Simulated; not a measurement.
# AsH+ (doublet): B3LYP, r2SCANh over a scan of the distance As1–H2, cc-pVTZ

How well do these functionals follow the top wave-function level for AsH+ (doublet) over a scan of the distance As1–H2?

Method: cc-pVTZ, all electrons in the functionals; program: unnamed code, Gaussian basis.

Plan: B3LYP, r2SCANh, at 1.256 Å; 1.368 Å; 1.535 Å; 1.658 Å; 1.902 Å; 2.135 Å; 2.426 Å; 2.817 Å; 3.310 Å; 4.081 Å; 5.241 Å.

16 further runs of the same task are left out: 13 that didn't finish, 3 set aside as unsound or not needed.

## 1. What is computed

The geometry derives from a PBE0/def2-TZVP stationary point (not a proven minimum). One bond is set to the value named and the two fragments are kept rigid. No spin-orbit coupling is included. The filled d shell of As may be among the frozen orbitals whatever the setting's name suggests; the logs give the count.

2 atoms, charge 1, spin multiplicity 2.

Atoms are counted from 1 here; the program's logs count them from 0.

Bond lengths: As1–H2 1.535 Å.

No dispersion term is added. B3LYP takes the VWN-RPA correlation.

The geometry shown and the zero of energy belong to the point 1.535 Å. The yardstick, FCI, and other wave-function levels (R restricted, U unrestricted, valence and pair active spaces) come from earlier runs.

## 2. B3LYP, 1.256 Å

The input, in.yaml:

```yaml
crystal:
  periodic: [false, false, false]
  atoms:
    - {symbol: As, position_ang: [0.000000, 0.000000, 0.000000]}
    - {symbol: H, position_ang: [0.000000, 0.000000, 1.256000]}
basis:
  gaussian: {orbitals: cc-pVTZ}
total_charge: 1
magnetization: {spin_polarized: true, initial_magnetization: 1}
hamiltonian: {xc: {name: B3LYP}}
```

Launch:

```bash
> dft run in.yaml --threads 1 --pin off --events-out ev --progress --plain --max-ram 2393MiB
```

Output:

```text
Functional definition: B3LYP
  name "B3LYP"
  cite "Stephens, Devlin, Chabalowski & Frisch, J. Phys. Chem. 98, 11623 (1994) doi:10.1021/j100096a001"
  cite "Becke, Phys. Rev. A 38, 3098 (1988) doi:10.1103/PhysRevA.38.3098"
  cite "Lee, Yang & Parr, Phys. Rev. B 37, 785 (1988) doi:10.1103/PhysRevB.37.785"
  cite "Vosko, Wilk & Nusair, Can. J. Phys. 58, 1200 (1980) doi:10.1139/p80-159"
  parameter a0 = 0.2
  parameter ax = 0.72
  parameter ac = 0.81
  exchange = (1 - a0 - ax)*slater_x + ax*b88_x + a0*exact_x
  correlation = (1 - ac)*vwn_rpa_c + ac*lyp_c
358 factors; integrals over basis functions are off by at most 1.0e-3 eV
mean field evaluation 1: about -60847.0311 eV, gradient 1.0e1 eV
mean field evaluation 2: about -60847.5227 eV, gradient 5.3e0 eV
mean field evaluation 4: about -60847.6373 eV, gradient 1.5e-1 eV
mean field evaluation 8: about -60847.6403 eV, gradient 4.6e-4 eV
mean field evaluation 16: about -60846.2546 eV, gradient 5.3e0 eV
mean field -60847.64025232 eV, -2236.1095352609 hartree, gradient 1.0e-5 eV, S^2 0.752485; 1 other end points of the search recorded, 0 dependent functions left out
reference -60847.64041879 eV, -2236.1095413784 hartree; 17, 16 occupied and 40, 41 virtual orbitals, 358 factors
Total energy: -60847.64041879 eV, -2236.1095413784 hartree
```

Wall time 0.99 s (1 thread of Arm Neoverse V2, shared host).

From the report: ⟨S²⟩ of the determinant 0.752 (pure doublet: 0.75).

## 3. B3LYP, 1.368 Å

Edit in.yaml of step 2 so:

```diff
@@ -4,3 +4,3 @@
     - {symbol: As, position_ang: [0.000000, 0.000000, 0.000000]}
-    - {symbol: H, position_ang: [0.000000, 0.000000, 1.256000]}
+    - {symbol: H, position_ang: [0.000000, 0.000000, 1.368000]}
 basis:
```

The command is unchanged.

Output, shortened:

```text
Functional definition: B3LYP
  name "B3LYP"
  cite "Stephens, Devlin, Chabalowski & Frisch, J. Phys. Chem. 98, 11623 (1994) doi:10.1021/j100096a001"
  cite "Becke, Phys. Rev. A 38, 3098 (1988) doi:10.1103/PhysRevA.38.3098"
  cite "Lee, Yang & Parr, Phys. Rev. B 37, 785 (1988) doi:10.1103/PhysRevB.37.785"
  cite "Vosko, Wilk & Nusair, Can. J. Phys. 58, 1200 (1980) doi:10.1139/p80-159"
[...]
360 factors; integrals over basis functions are off by at most 6.3e-4 eV
[...]
mean field -60848.39841938 eV, -2236.1373973863 hartree, gradient 3.0e-5 eV, S^2 0.752520; 1 other end points of the search recorded, 0 dependent functions left out
reference -60848.39858713 eV, -2236.1374035510 hartree; 17, 16 occupied and 40, 41 virtual orbitals, 360 factors
Total energy: -60848.39858713 eV, -2236.1374035510 hartree
```

It took 1 s on 1 thread of Arm Neoverse V2, shared host.

From the report: ⟨S²⟩ of the determinant 0.753 (pure doublet: 0.75).

## 4. B3LYP, 1.535 Å

Edit in.yaml of step 3 so:

```diff
@@ -4,3 +4,3 @@
     - {symbol: As, position_ang: [0.000000, 0.000000, 0.000000]}
-    - {symbol: H, position_ang: [0.000000, 0.000000, 1.368000]}
+    - {symbol: H, position_ang: [0.000000, 0.000000, 1.534800]}
 basis:
```

The command is unchanged.

Output, shortened:

```text
Functional definition: B3LYP
  name "B3LYP"
  cite "Stephens, Devlin, Chabalowski & Frisch, J. Phys. Chem. 98, 11623 (1994) doi:10.1021/j100096a001"
  cite "Becke, Phys. Rev. A 38, 3098 (1988) doi:10.1103/PhysRevA.38.3098"
  cite "Lee, Yang & Parr, Phys. Rev. B 37, 785 (1988) doi:10.1103/PhysRevB.37.785"
  cite "Vosko, Wilk & Nusair, Can. J. Phys. 58, 1200 (1980) doi:10.1139/p80-159"
[...]
359 factors; integrals over basis functions are off by at most 7.4e-4 eV
[...]
mean field -60848.72477877 eV, -2236.1493908729 hartree, gradient 8.3e-5 eV, S^2 0.752642; 1 other end points of the search recorded, 0 dependent functions left out
reference -60848.72494807 eV, -2236.1493970944 hartree; 17, 16 occupied and 40, 41 virtual orbitals, 359 factors
Total energy: -60848.72494807 eV, -2236.1493970944 hartree
```

It took 1 s on 1 thread of Arm Neoverse V2, shared host.

From the report: ⟨S²⟩ of the determinant 0.753 (pure doublet: 0.75).

## 5. B3LYP, 1.658 Å

Edit in.yaml of step 4 so:

```diff
@@ -4,3 +4,3 @@
     - {symbol: As, position_ang: [0.000000, 0.000000, 0.000000]}
-    - {symbol: H, position_ang: [0.000000, 0.000000, 1.534800]}
+    - {symbol: H, position_ang: [0.000000, 0.000000, 1.658000]}
 basis:
```

The command is unchanged.

Output, shortened:

```text
Functional definition: B3LYP
  name "B3LYP"
  cite "Stephens, Devlin, Chabalowski & Frisch, J. Phys. Chem. 98, 11623 (1994) doi:10.1021/j100096a001"
  cite "Becke, Phys. Rev. A 38, 3098 (1988) doi:10.1103/PhysRevA.38.3098"
  cite "Lee, Yang & Parr, Phys. Rev. B 37, 785 (1988) doi:10.1103/PhysRevB.37.785"
  cite "Vosko, Wilk & Nusair, Can. J. Phys. 58, 1200 (1980) doi:10.1139/p80-159"
[...]
361 factors; integrals over basis functions are off by at most 9.7e-4 eV
[...]
mean field -60848.62151252 eV, -2236.1455959080 hartree, gradient 3.9e-6 eV, S^2 0.752868; 1 other end points of the search recorded, 0 dependent functions left out
reference -60848.62168262 eV, -2236.1456021593 hartree; 17, 16 occupied and 40, 41 virtual orbitals, 361 factors
Total energy: -60848.62168262 eV, -2236.1456021593 hartree
```

Wall time 1.1 s (1 thread of Arm Neoverse V2, shared host).

From the report: ⟨S²⟩ of the determinant 0.753 (pure doublet: 0.75).

From 1.535 Å: +0.103 eV.

## 6. B3LYP, 1.902 Å

Edit in.yaml of step 5 so:

```diff
@@ -4,3 +4,3 @@
     - {symbol: As, position_ang: [0.000000, 0.000000, 0.000000]}
-    - {symbol: H, position_ang: [0.000000, 0.000000, 1.658000]}
+    - {symbol: H, position_ang: [0.000000, 0.000000, 1.902000]}
 basis:
```

The command is unchanged.

Output, shortened:

```text
Functional definition: B3LYP
  name "B3LYP"
  cite "Stephens, Devlin, Chabalowski & Frisch, J. Phys. Chem. 98, 11623 (1994) doi:10.1021/j100096a001"
  cite "Becke, Phys. Rev. A 38, 3098 (1988) doi:10.1103/PhysRevA.38.3098"
  cite "Lee, Yang & Parr, Phys. Rev. B 37, 785 (1988) doi:10.1103/PhysRevB.37.785"
  cite "Vosko, Wilk & Nusair, Can. J. Phys. 58, 1200 (1980) doi:10.1139/p80-159"
[...]
359 factors; integrals over basis functions are off by at most 1.1e-3 eV
[...]
mean field -60848.03540253 eV, -2236.1240567631 hartree, gradient 3.8e-6 eV, S^2 0.754595; 1 other end points of the search recorded, 0 dependent functions left out
reference -60848.03557576 eV, -2236.1240631294 hartree; 17, 16 occupied and 40, 41 virtual orbitals, 359 factors
Total energy: -60848.03557576 eV, -2236.1240631294 hartree
```

Wall time 1.3 s (1 thread of Arm Neoverse V2, shared host).

From the report: ⟨S²⟩ of the determinant 0.755 (pure doublet: 0.75).

From 1.535 Å: +0.689 eV.

## 7. B3LYP, 2.135 Å

Edit in.yaml of step 6 so:

```diff
@@ -4,3 +4,3 @@
     - {symbol: As, position_ang: [0.000000, 0.000000, 0.000000]}
-    - {symbol: H, position_ang: [0.000000, 0.000000, 1.902000]}
+    - {symbol: H, position_ang: [0.000000, 0.000000, 2.135000]}
 basis:
```

Same command.

Output, shortened:

```text
Functional definition: B3LYP
  name "B3LYP"
  cite "Stephens, Devlin, Chabalowski & Frisch, J. Phys. Chem. 98, 11623 (1994) doi:10.1021/j100096a001"
  cite "Becke, Phys. Rev. A 38, 3098 (1988) doi:10.1103/PhysRevA.38.3098"
  cite "Lee, Yang & Parr, Phys. Rev. B 37, 785 (1988) doi:10.1103/PhysRevB.37.785"
  cite "Vosko, Wilk & Nusair, Can. J. Phys. 58, 1200 (1980) doi:10.1139/p80-159"
[...]
359 factors; integrals over basis functions are off by at most 9.7e-4 eV
[...]
mean field -60847.32818348 eV, -2236.0980669424 hartree, gradient 2.7e-5 eV, S^2 0.768853; 3 other end points of the search recorded, 0 dependent functions left out
reference -60847.32836069 eV, -2236.0980734550 hartree; 17, 16 occupied and 40, 41 virtual orbitals, 359 factors
Total energy: -60847.32836069 eV, -2236.0980734550 hartree
```

It took 1.3 s on 1 thread of Arm Neoverse V2, shared host.

From the report: ⟨S²⟩ of the determinant 0.769 (pure doublet: 0.75).

From 1.535 Å: +1.397 eV.

## 8. B3LYP, 2.426 Å

Edit in.yaml of step 7 so:

```diff
@@ -4,3 +4,3 @@
     - {symbol: As, position_ang: [0.000000, 0.000000, 0.000000]}
-    - {symbol: H, position_ang: [0.000000, 0.000000, 2.135000]}
+    - {symbol: H, position_ang: [0.000000, 0.000000, 2.426000]}
 basis:
```

Same command.

Output, shortened:

```text
Functional definition: B3LYP
  name "B3LYP"
  cite "Stephens, Devlin, Chabalowski & Frisch, J. Phys. Chem. 98, 11623 (1994) doi:10.1021/j100096a001"
  cite "Becke, Phys. Rev. A 38, 3098 (1988) doi:10.1103/PhysRevA.38.3098"
  cite "Lee, Yang & Parr, Phys. Rev. B 37, 785 (1988) doi:10.1103/PhysRevB.37.785"
  cite "Vosko, Wilk & Nusair, Can. J. Phys. 58, 1200 (1980) doi:10.1139/p80-159"
[...]
356 factors; integrals over basis functions are off by at most 9.2e-4 eV
[...]
mean field -60846.55704146 eV, -2236.0697279958 hartree, gradient 6.3e-6 eV, S^2 1.011876; 3 other end points of the search recorded, 0 dependent functions left out
reference -60846.55722480 eV, -2236.0697347337 hartree; 17, 16 occupied and 40, 41 virtual orbitals, 356 factors
Total energy: -60846.55722480 eV, -2236.0697347337 hartree
```

Wall time 2.1 s (1 thread of Arm Neoverse V2, shared host).

From the report: ⟨S²⟩ of the determinant 1.012 (pure doublet: 0.75).

From 1.535 Å: +2.168 eV.

## 9. B3LYP, 2.817 Å

Edit in.yaml of step 8 so:

```diff
@@ -4,3 +4,3 @@
     - {symbol: As, position_ang: [0.000000, 0.000000, 0.000000]}
-    - {symbol: H, position_ang: [0.000000, 0.000000, 2.426000]}
+    - {symbol: H, position_ang: [0.000000, 0.000000, 2.817000]}
 basis:
```

Launched as before.

Output, shortened:

```text
Functional definition: B3LYP
  name "B3LYP"
  cite "Stephens, Devlin, Chabalowski & Frisch, J. Phys. Chem. 98, 11623 (1994) doi:10.1021/j100096a001"
  cite "Becke, Phys. Rev. A 38, 3098 (1988) doi:10.1103/PhysRevA.38.3098"
  cite "Lee, Yang & Parr, Phys. Rev. B 37, 785 (1988) doi:10.1103/PhysRevB.37.785"
  cite "Vosko, Wilk & Nusair, Can. J. Phys. 58, 1200 (1980) doi:10.1139/p80-159"
[...]
353 factors; integrals over basis functions are off by at most 1.8e-3 eV
[...]
mean field -60846.01365580 eV, -2236.0497589412 hartree, gradient 4.4e-6 eV, S^2 1.513357; 11 other end points of the search recorded, 0 dependent functions left out
reference -60846.01384526 eV, -2236.0497659038 hartree; 17, 16 occupied and 40, 41 virtual orbitals, 353 factors
Total energy: -60846.01384526 eV, -2236.0497659038 hartree
```

Wall time 7.5 s (1 thread of Arm Neoverse V2, shared host).

From the report: ⟨S²⟩ of the determinant 1.513 (pure doublet: 0.75). The determinant is far from a pure spin state, so its energy mixes those of several spin states (harmless only where they are near-degenerate, as at dissociation).

From 1.535 Å: +2.711 eV.

## 10. B3LYP, 3.310 Å

Edit in.yaml of step 9 so:

```diff
@@ -4,3 +4,3 @@
     - {symbol: As, position_ang: [0.000000, 0.000000, 0.000000]}
-    - {symbol: H, position_ang: [0.000000, 0.000000, 2.817000]}
+    - {symbol: H, position_ang: [0.000000, 0.000000, 3.310000]}
 basis:
```

Same command.

Output, shortened:

```text
Functional definition: B3LYP
  name "B3LYP"
  cite "Stephens, Devlin, Chabalowski & Frisch, J. Phys. Chem. 98, 11623 (1994) doi:10.1021/j100096a001"
  cite "Becke, Phys. Rev. A 38, 3098 (1988) doi:10.1103/PhysRevA.38.3098"
  cite "Lee, Yang & Parr, Phys. Rev. B 37, 785 (1988) doi:10.1103/PhysRevB.37.785"
  cite "Vosko, Wilk & Nusair, Can. J. Phys. 58, 1200 (1980) doi:10.1139/p80-159"
[...]
351 factors; integrals over basis functions are off by at most 1.6e-3 eV
[...]
mean field -60845.77558908 eV, -2236.0410101506 hartree, gradient 5.0e-6 eV, S^2 1.752661; 4 other end points of the search recorded, 0 dependent functions left out
reference -60845.77579095 eV, -2236.0410175693 hartree; 17, 16 occupied and 40, 41 virtual orbitals, 351 factors
Total energy: -60845.77579095 eV, -2236.0410175693 hartree
```

Wall time 6.5 s (1 thread of Arm Neoverse V2, shared host).

From the report: ⟨S²⟩ of the determinant 1.753 (pure doublet: 0.75). The determinant is far from a pure spin state, so its energy mixes those of several spin states (harmless only where they are near-degenerate, as at dissociation).

From 1.535 Å: +2.949 eV.

## 11. B3LYP, 4.081 Å

Edit in.yaml of step 10 so:

```diff
@@ -4,3 +4,3 @@
     - {symbol: As, position_ang: [0.000000, 0.000000, 0.000000]}
-    - {symbol: H, position_ang: [0.000000, 0.000000, 3.310000]}
+    - {symbol: H, position_ang: [0.000000, 0.000000, 4.081000]}
 basis:
```

The command is unchanged.

Output, shortened:

```text
Functional definition: B3LYP
  name "B3LYP"
  cite "Stephens, Devlin, Chabalowski & Frisch, J. Phys. Chem. 98, 11623 (1994) doi:10.1021/j100096a001"
  cite "Becke, Phys. Rev. A 38, 3098 (1988) doi:10.1103/PhysRevA.38.3098"
  cite "Lee, Yang & Parr, Phys. Rev. B 37, 785 (1988) doi:10.1103/PhysRevB.37.785"
  cite "Vosko, Wilk & Nusair, Can. J. Phys. 58, 1200 (1980) doi:10.1139/p80-159"
[...]
351 factors; integrals over basis functions are off by at most 5.1e-4 eV
[...]
mean field -60845.64074017 eV, -2236.0360545448 hartree, gradient 2.9e-6 eV, S^2 1.752529; 5 other end points of the search recorded, 0 dependent functions left out
reference -60845.64095108 eV, -2236.0360622955 hartree; 17, 16 occupied and 40, 41 virtual orbitals, 351 factors
Total energy: -60845.64095108 eV, -2236.0360622955 hartree
```

Wall time 6.5 s (1 thread of Arm Neoverse V2, shared host).

From the report: ⟨S²⟩ of the determinant 1.753 (pure doublet: 0.75). The determinant is far from a pure spin state, so its energy mixes those of several spin states (harmless only where they are near-degenerate, as at dissociation).

From 1.535 Å: +3.084 eV.

## 12. B3LYP, 5.241 Å

Edit in.yaml of step 11 so:

```diff
@@ -4,3 +4,3 @@
     - {symbol: As, position_ang: [0.000000, 0.000000, 0.000000]}
-    - {symbol: H, position_ang: [0.000000, 0.000000, 4.081000]}
+    - {symbol: H, position_ang: [0.000000, 0.000000, 5.241000]}
 basis:
```

Launched as before.

Output, shortened:

```text
Functional definition: B3LYP
  name "B3LYP"
  cite "Stephens, Devlin, Chabalowski & Frisch, J. Phys. Chem. 98, 11623 (1994) doi:10.1021/j100096a001"
  cite "Becke, Phys. Rev. A 38, 3098 (1988) doi:10.1103/PhysRevA.38.3098"
  cite "Lee, Yang & Parr, Phys. Rev. B 37, 785 (1988) doi:10.1103/PhysRevB.37.785"
  cite "Vosko, Wilk & Nusair, Can. J. Phys. 58, 1200 (1980) doi:10.1139/p80-159"
[...]
349 factors; integrals over basis functions are off by at most 2.3e-4 eV
[...]
mean field -60845.61180619 eV, -2236.0349912406 hartree, gradient 1.6e-6 eV, S^2 1.752628; 6 other end points of the search recorded, 0 dependent functions left out
reference -60845.61203456 eV, -2236.0349996331 hartree; 17, 16 occupied and 40, 41 virtual orbitals, 349 factors
Total energy: -60845.61203456 eV, -2236.0349996331 hartree
```

It took 9.5 s on 1 thread of Arm Neoverse V2, shared host.

From the report: ⟨S²⟩ of the determinant 1.753 (pure doublet: 0.75). The determinant is far from a pure spin state, so its energy mixes those of several spin states (harmless only where they are near-degenerate, as at dissociation).

From 1.535 Å: +3.113 eV.

## 13. r2SCANh, 1.256 Å

The input, in.yaml:

```yaml
crystal:
  periodic: [false, false, false]
  atoms:
    - {symbol: As, position_ang: [0.000000, 0.000000, 0.000000]}
    - {symbol: H, position_ang: [0.000000, 0.000000, 1.256000]}
basis:
  gaussian: {orbitals: cc-pVTZ}
total_charge: 1
magnetization: {spin_polarized: true, initial_magnetization: 1}
hamiltonian: {xc: {name: r2SCANh}}
```

Same command.

Output, shortened:

```text
Functional definition: r2SCANh
  name "r2SCANh"
  cite "Bursch, Neugebauer, Ehlert & Grimme, J. Chem. Phys. 156, 134105 (2022) doi:10.1063/5.0086040"
  cite "Furness, Kaplan, Ning, Perdew & Sun, J. Phys. Chem. Lett. 11, 8208 (2020) doi:10.1021/acs.jpclett.0c02405"
  cite "Furness, Kaplan, Ning, Perdew & Sun, J. Phys. Chem. Lett. 11, 9248 (2020) doi:10.1021/acs.jpclett.0c03077"
  parent r2scan
[...]
358 factors; integrals over basis functions are off by at most 1.0e-3 eV
[...]
mean field -60845.85365979 eV, -2236.0438791963 hartree, gradient 1.1e-5 eV, S^2 0.755479; 2 other end points of the search recorded, 0 dependent functions left out
reference -60845.85366922 eV, -2236.0438795430 hartree; 17, 16 occupied and 40, 41 virtual orbitals, 358 factors
Total energy: -60845.85366922 eV, -2236.0438795430 hartree
```

Run time: 2.8 s. Hardware: 1 thread of Arm Neoverse V2, shared host.

From the report: ⟨S²⟩ of the determinant 0.755 (pure doublet: 0.75).

## 14. r2SCANh, 1.368 Å

Edit in.yaml of step 13 so:

```diff
@@ -4,3 +4,3 @@
     - {symbol: As, position_ang: [0.000000, 0.000000, 0.000000]}
-    - {symbol: H, position_ang: [0.000000, 0.000000, 1.256000]}
+    - {symbol: H, position_ang: [0.000000, 0.000000, 1.368000]}
 basis:
```

The command is unchanged.

Output, shortened:

```text
Functional definition: r2SCANh
  name "r2SCANh"
  cite "Bursch, Neugebauer, Ehlert & Grimme, J. Chem. Phys. 156, 134105 (2022) doi:10.1063/5.0086040"
  cite "Furness, Kaplan, Ning, Perdew & Sun, J. Phys. Chem. Lett. 11, 8208 (2020) doi:10.1021/acs.jpclett.0c02405"
  cite "Furness, Kaplan, Ning, Perdew & Sun, J. Phys. Chem. Lett. 11, 9248 (2020) doi:10.1021/acs.jpclett.0c03077"
  parent r2scan
[...]
360 factors; integrals over basis functions are off by at most 6.3e-4 eV
[...]
mean field -60846.59554436 eV, -2236.0711429514 hartree, gradient 7.2e-6 eV, S^2 0.755571; 3 other end points of the search recorded, 0 dependent functions left out
reference -60846.59555379 eV, -2236.0711432981 hartree; 17, 16 occupied and 40, 41 virtual orbitals, 360 factors
Total energy: -60846.59555379 eV, -2236.0711432981 hartree
```

Wall time 3.6 s (1 thread of Arm Neoverse V2, shared host).

From the report: ⟨S²⟩ of the determinant 0.756 (pure doublet: 0.75).

## 15. r2SCANh, 1.535 Å

Edit in.yaml of step 14 so:

```diff
@@ -4,3 +4,3 @@
     - {symbol: As, position_ang: [0.000000, 0.000000, 0.000000]}
-    - {symbol: H, position_ang: [0.000000, 0.000000, 1.368000]}
+    - {symbol: H, position_ang: [0.000000, 0.000000, 1.534800]}
 basis:
```

Launched as before.

Output, shortened:

```text
Functional definition: r2SCANh
  name "r2SCANh"
  cite "Bursch, Neugebauer, Ehlert & Grimme, J. Chem. Phys. 156, 134105 (2022) doi:10.1063/5.0086040"
  cite "Furness, Kaplan, Ning, Perdew & Sun, J. Phys. Chem. Lett. 11, 8208 (2020) doi:10.1021/acs.jpclett.0c02405"
  cite "Furness, Kaplan, Ning, Perdew & Sun, J. Phys. Chem. Lett. 11, 9248 (2020) doi:10.1021/acs.jpclett.0c03077"
  parent r2scan
[...]
359 factors; integrals over basis functions are off by at most 7.4e-4 eV
[...]
mean field -60846.89628052 eV, -2236.0821948015 hartree, gradient 1.9e-5 eV, S^2 0.755813; 3 other end points of the search recorded, 0 dependent functions left out
reference -60846.89628996 eV, -2236.0821951484 hartree; 17, 16 occupied and 40, 41 virtual orbitals, 359 factors
Total energy: -60846.89628996 eV, -2236.0821951484 hartree
```

Wall time 3.5 s (1 thread of Arm Neoverse V2, shared host).

From the report: ⟨S²⟩ of the determinant 0.756 (pure doublet: 0.75).

## 16. r2SCANh, 1.658 Å

Edit in.yaml of step 15 so:

```diff
@@ -4,3 +4,3 @@
     - {symbol: As, position_ang: [0.000000, 0.000000, 0.000000]}
-    - {symbol: H, position_ang: [0.000000, 0.000000, 1.534800]}
+    - {symbol: H, position_ang: [0.000000, 0.000000, 1.658000]}
 basis:
```

Same command.

Output, shortened:

```text
Functional definition: r2SCANh
  name "r2SCANh"
  cite "Bursch, Neugebauer, Ehlert & Grimme, J. Chem. Phys. 156, 134105 (2022) doi:10.1063/5.0086040"
  cite "Furness, Kaplan, Ning, Perdew & Sun, J. Phys. Chem. Lett. 11, 8208 (2020) doi:10.1021/acs.jpclett.0c02405"
  cite "Furness, Kaplan, Ning, Perdew & Sun, J. Phys. Chem. Lett. 11, 9248 (2020) doi:10.1021/acs.jpclett.0c03077"
  parent r2scan
[...]
361 factors; integrals over basis functions are off by at most 9.7e-4 eV
[...]
mean field -60846.77389098 eV, -2236.0776970687 hartree, gradient 1.0e-5 eV, S^2 0.756206; 3 other end points of the search recorded, 0 dependent functions left out
reference -60846.77390043 eV, -2236.0776974162 hartree; 17, 16 occupied and 40, 41 virtual orbitals, 361 factors
Total energy: -60846.77390043 eV, -2236.0776974162 hartree
```

Run time: 3.8 s. Hardware: 1 thread of Arm Neoverse V2, shared host.

From the report: ⟨S²⟩ of the determinant 0.756 (pure doublet: 0.75).

From 1.535 Å: +0.122 eV.

[end of part 1 of 2]
